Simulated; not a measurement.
# CoGe: further runs on the relaxed cell

This session takes CoGe and sets out to compare with the cell as listed.

Method: DFT PBEsol, scalar-relativistic, plane waves, PAW.

### 1 The structure to begin with

It takes space group C2/m (No. 12, monoclinic). The conventional cell has a = 11.519 Å, b = 3.713 Å, c = 4.864 Å, α = 90.00°, β = 99.54°, γ = 90.00°. Co (site symmetry 2/m) is surrounded by 6 Ge at 2.37 to 2.42 Å and 4 Co at 2.43 to 2.55 Å. Co (site symmetry 2/m) has 6 Ge at 2.35 to 2.40 Å and 4 Co at 2.43 to 2.55 Å as nearest neighbours. Co (site symmetry m) has 6 Ge at 2.36 to 2.48 Å and 4 Co at 2.55 to 2.66 Å as nearest neighbours. Ge (site symmetry m) has 6 Co at 2.40 to 2.48 Å as nearest neighbours. Ge (site symmetry m) is surrounded by 6 Co at 2.35 to 2.37 Å.

Coordinates:

```cif
data_structure
_symmetry_space_group_name_H-M 'P 1'
_symmetry_Int_Tables_number 1
_cell_length_a 6.0513
_cell_length_b 6.0513
_cell_length_c 4.8639
_cell_angle_alpha 99.078
_cell_angle_beta 99.078
_cell_angle_gamma 35.735
_cell_volume 102.58
loop_
_atom_site_label
_atom_site_type_symbol
_atom_site_fract_x
_atom_site_fract_y
_atom_site_fract_z
_atom_site_occupancy
Co1 Co 0.00000 0.00000 0.00000 1
Co2 Co 0.00000 0.00000 0.50000 1
Co3 Co 0.80278 0.80278 0.67299 1
Co4 Co 0.19722 0.19722 0.32701 1
Ge1 Ge 0.81663 0.81663 0.18106 1
Ge2 Ge 0.18337 0.18337 0.81894 1
Ge3 Ge 0.56957 0.56957 0.28143 1
Ge4 Ge 0.43043 0.43043 0.71857 1
```

It goes back to an entry of the Materials Project, which need not be the stable form.

It is the result of an earlier relaxation at this level (volume 12.82 Å³/atom; gap on the mesh: none (metal)).

### 2 Back to the database's cell

input.yaml

```yaml
crystal:
  lattice:
    - [5.8129367118, -1.8551665411, 0.0]
    - [5.8129367118, 1.8551665411, 0.0]
    - [-0.8037508972, 0.0, 4.8052545811]
  atoms:
    - { symbol: Co, position: [0.0, 0.0, 0.0] }
    - { symbol: Co, position: [0.0, 0.0, 0.5] }
    - { symbol: Co, position: [0.80444698, 0.80444698, 0.67455549] }
    - { symbol: Co, position: [0.19555301, 0.19555301, 0.32544451] }
    - { symbol: Ge, position: [0.8163345, 0.8163345, 0.18169507] }
    - { symbol: Ge, position: [0.18366549, 0.18366549, 0.81830493] }
    - { symbol: Ge, position: [0.56983744, 0.56983744, 0.28241055] }
    - { symbol: Ge, position: [0.43016256, 0.43016256, 0.71758945] }
basis:
  ecutwfc: 420
kpoints:
  mp_grid: { grid: [10, 10, 8] }
hamiltonian:
  xc: pbesol
scf:
  occupations: { method: gaussian, width: 0.1 }
output:
  forces: true
  stress: true
  eigenvalues: true
  populations: true
```

Launch:

```sh
dft run input.yaml --threads 2 --pin off --max-ram 5120MiB --backend cpu --events-out ev --progress --plain --runs-dir out
```

Output (excerpt; [...] marks lines left out):

```text
Warning: RAYON_NUM_THREADS=2 ignored (pool sized by the plan → 2); use --threads N
[...]
Pseudopotentials: kind: paw
Pseudopotential: Co, paw, valence charge 17, recommended cutoff 420 eV (normal), Co.paw
Pseudopotential: Ge, paw, valence charge 14, recommended cutoff 420 eV (normal), Ge.paw
Functional definition: PBEsol
[...]
Crystal: 8 atoms, lattice volume = 103.639 Å³
Basis set: ecut = 420 eV, 2013 PW (Γ), exchange–correlation on 90×90×72 points (8 copies of the dense FFT grid, shifted against one another)
Bands: 75, of which v1, the nominal top of the filled ones, is band 62 counted from 1 (61 counted from 0)
Symmetry: 4 space group operations
Space group: C2/m (ITA 12), of the structure as read, at distance tolerance 4.7e-5 Å
k-points: 227 of 800
[...]
SCF iter   1: F=—  HF=-37388.321278 eV  |F-HF|=—  |Δ(HF+E_count)|=         —  Δρ=2.08e-2  dr2=3.09e-1  ethr=1.77e-3  ⟨swp⟩=5.1  Hψ=56324  notcnv=0  defer=397
[...]
SCF iter   9: F=-37388.287516 eV  HF=-37388.287516 eV  |F-HF|=2.86e-8  |Δ(HF+E_count)|=   2.76e-8  Δρ=5.21e-6  dr2=4.31e-8  ethr=8.06e-11  ⟨swp⟩=8.9  Hψ=63398  notcnv=0
[...]
SCF converged after 9 iterations
Free energy (F): -37388.287516 eV
[...]
E sigma→0 (E₀):  -37388.277177 eV
Entropy (-TS):   -0.020679 eV (-2.585 meV/atom)
Fermi energy:    15.851569 eV
[...]
--- Forces (eV/Å), atoms counted from 1 ---
  atom   1  Co     0.00000000     0.00000000     0.00000000
  atom   2  Co     0.00000000     0.00000000     0.00000000
  atom   3  Co    -0.09869918     0.00000000    -0.06571914
  atom   4  Co     0.09869918    -0.00000000     0.06571914
  atom   5  Ge     0.09632675     0.00000000     0.02622710
  atom   6  Ge    -0.09632675    -0.00000000    -0.02622710
  atom   7  Ge    -0.07079751    -0.00000000    -0.08193632
  atom   8  Ge     0.07079751     0.00000000     0.08193632
[...]
--- Stress (GPa, compression-positive) ---
       -2.040112      -0.000000       0.063906
       -0.000000      -0.860459       0.000000
        0.063905       0.000000      -1.486692
  P = ⅓ Tr σ = -1.4624 GPa (-14.624 kbar)
--- Band table (eV; the first three rows and the last of 227) ---
[...]
--- Löwdin populations: 8 sites ---
  site symbol       q [e]
     0     Co     16.5985
     1     Co     16.6147
     2     Co     16.5951
     3     Co     16.5951
     4     Ge     14.2268
     5     Ge     14.2268
     6     Ge     14.2274
     7     Ge     14.2274
  spilling = 0.005548 (of n_electrons = 124.000000)
```

Run time: 32 s. Hardware: 2 threads of Intel Xeon 6975P-C (Granite Rapids), shared host; peak memory 1.4 GiB.

Per atom:

```
atom  Löwdin electrons
 Co1             16.60
 Co2             16.61
 Co3             16.60
 Co4             16.60
 Ge5             14.23
 Ge6             14.23
 Ge7             14.23
 Ge8             14.23
```

The Löwdin counts miss 0.69 of the 124 electrons, which the atomic orbitals do not span, so they are no charges.

### 3 The listed cell with its atoms relaxed

input.yaml, as its differences from that of step 2:

```diff
@@ -26,2 +26,5 @@
   eigenvalues: true
-  populations: true
+relax:
+  adjacent_minimum: "off"
+  f_tol: 0.01
+  max_steps: 40
```

Launch:

```sh
dft run input.yaml --threads 2 --pin off --max-ram 5120MiB --backend cpu --events-out ev --progress --plain --runs-dir out
```

Output (excerpt; [...] marks lines left out):

```text
[...]
relax step   4: F+E_penalty+E_count = -37388.29018244 eV  Δ(F+E_penalty+E_count) = -5.358e-8 eV  max|allowed force component| = 2.719e-3 eV/Å  Δτ_max = 0.0000 Å  (6 SCF iters, accepted)
SCF converged after 6 iterations
Free energy (F): -37388.290182 eV
[...]
E sigma→0 (E₀):  -37388.279718 eV
Entropy (-TS):   -0.020928 eV (-2.616 meV/atom)
Fermi energy:    15.856925 eV
[...]
--- Forces (eV/Å), atoms counted from 1 ---
  atom   1  Co     0.00000000     0.00000000    -0.00000000
  atom   2  Co     0.00000000     0.00000000    -0.00000000
  atom   3  Co    -0.00210019    -0.00000000    -0.00018887
  atom   4  Co     0.00210019     0.00000000     0.00018887
  atom   5  Ge    -0.00268639     0.00000000     0.00137629
  atom   6  Ge     0.00268639    -0.00000000    -0.00137629
  atom   7  Ge    -0.00271926    -0.00000000    -0.00058003
[...]
        0.139445       0.000000      -1.361612
  P = ⅓ Tr σ = -1.5502 GPa (-15.502 kbar)
--- Band table (eV; the first three rows and the last of 227) ---
[...]
--- Relaxed structure (4 steps of the walk, 4 accepted, 0 SCFs on fresh bases) ---
  F+E_penalty+E_count = -37388.29018244 eV   max|allowed force component| = 2.719e-3 eV/Å
  atoms:
    - { symbol: Co, position: [-5.2065018703369e-18, -5.2065018703369e-18, -8.078557501248729e-35] }
    - { symbol: Co, position: [-6.938893903907228e-18, -6.938893903907228e-18, 0.5] }
    - { symbol: Co, position: [0.8037690841954244, 0.8037690841954244, 0.673754876174592] }
    - { symbol: Co, position: [0.19623091580457577, 0.19623091580457577, 0.32624512382540827] }
    - { symbol: Ge, position: [0.8170838859765338, 0.8170838859765338, 0.18197817245050812] }
    - { symbol: Ge, position: [0.18291611402346603, 0.18291611402346603, 0.8180218275494919] }
    - { symbol: Ge, position: [0.5694501706917109, 0.5694501706917109, 0.28086542082951077] }
    - { symbol: Ge, position: [0.4305498293082889, 0.4305498293082889, 0.7191345791704893] }
```

Run time: 91 s. Hardware: 2 threads of Intel Xeon 6975P-C (Granite Rapids), shared host; peak memory 1.4 GiB.

### 4 What came out

| quantity | value |
| --- | --- |
| listed cell | 1.2 meV/atom above the relaxed cell, -1.5 GPa, gap none (metal) |
| listed cell, atoms relaxed | 0.9 meV/atom above the relaxed cell, -1.6 GPa, gap none (metal) |

In words: Held at the listed cell, the crystal is under -1.6 GPa and lies 0.9 meV/atom higher. Spin polarisation is off in the runs that give these values; a magnetic solution could lie lower.
